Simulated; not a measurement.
**Bi²⁺ in [Hg] 6p1: an all-electron calculation**

Wanted: eigenvalues, radial structure and energy terms of the bismuth ion Bi2+.

The numbers are computed with a radial shooting solver on a logarithmic mesh, Libxc functionals (scalar-relativistic Kohn-Sham, LDA (Slater exchange, VWN5 correlation), spin-polarised, spherical densities, finite nucleus; open shells are filled with parallel spins first), except any that are marked as measured or tabulated.

## Step 1: The system

- element: bismuth (Z = 83)
- charge: +2
- electrons: 81
- configuration: [Hg] 6p1
- nuclear rms radius: 5.5211 fm

Outer shells as boxes (Hund's rule):

Bi²⁺
```
[Hg] core
6p [↑ ][  ][  ]
```

## Step 2: Self-consistent calculation

Input:

```text
Z 83
configuration [Hg] 6p1
relativity scalar-relativistic
functional lda,vwn5
spin polarised
nucleus finite rms 5.5211 fm
c 137.035999084
```

Q: Predict the outcome of this run.

As calculated:

| quantity | value |
| --- | --- |
| total energy | -21512.0052 hartree |
| exchange-correlation share of it | 1.78 % |
| −T/E | 1.1331 |
| highest occupied level | 6p up, -19.876 eV |
| most extended occupied level | 6p up, <r> = 2.60 bohr |
| radius at density 0.001 e/bohr³ | 3.91 bohr |
| maxima of the radial density | 4 |
| ionisation energy, NIST | 25.571 (exp.) eV |

What this shows: The radial density shows 4 maxima for 6 occupied principal shells; where shells overlap, one shows as a shoulder or not at all. Relativity lifts −T/E to 1.133. The top level binds by 19.876 eV, 78 % of the NIST ionisation energy of 25.571 eV; the potential of a semilocal functional falls off too fast, so its top eigenvalue is too shallow. Open shells are spherical and high-spin; term and fine-structure splittings are not resolved. Spin-orbit splitting is averaged out at the scalar-relativistic level.

**Sources of the measured values.**

From NIST: ionisation energy of Bi²⁺ 25.5708 eV.

Timing: the run behind this took 0.37 s of wall time on one thread (processor not recorded).
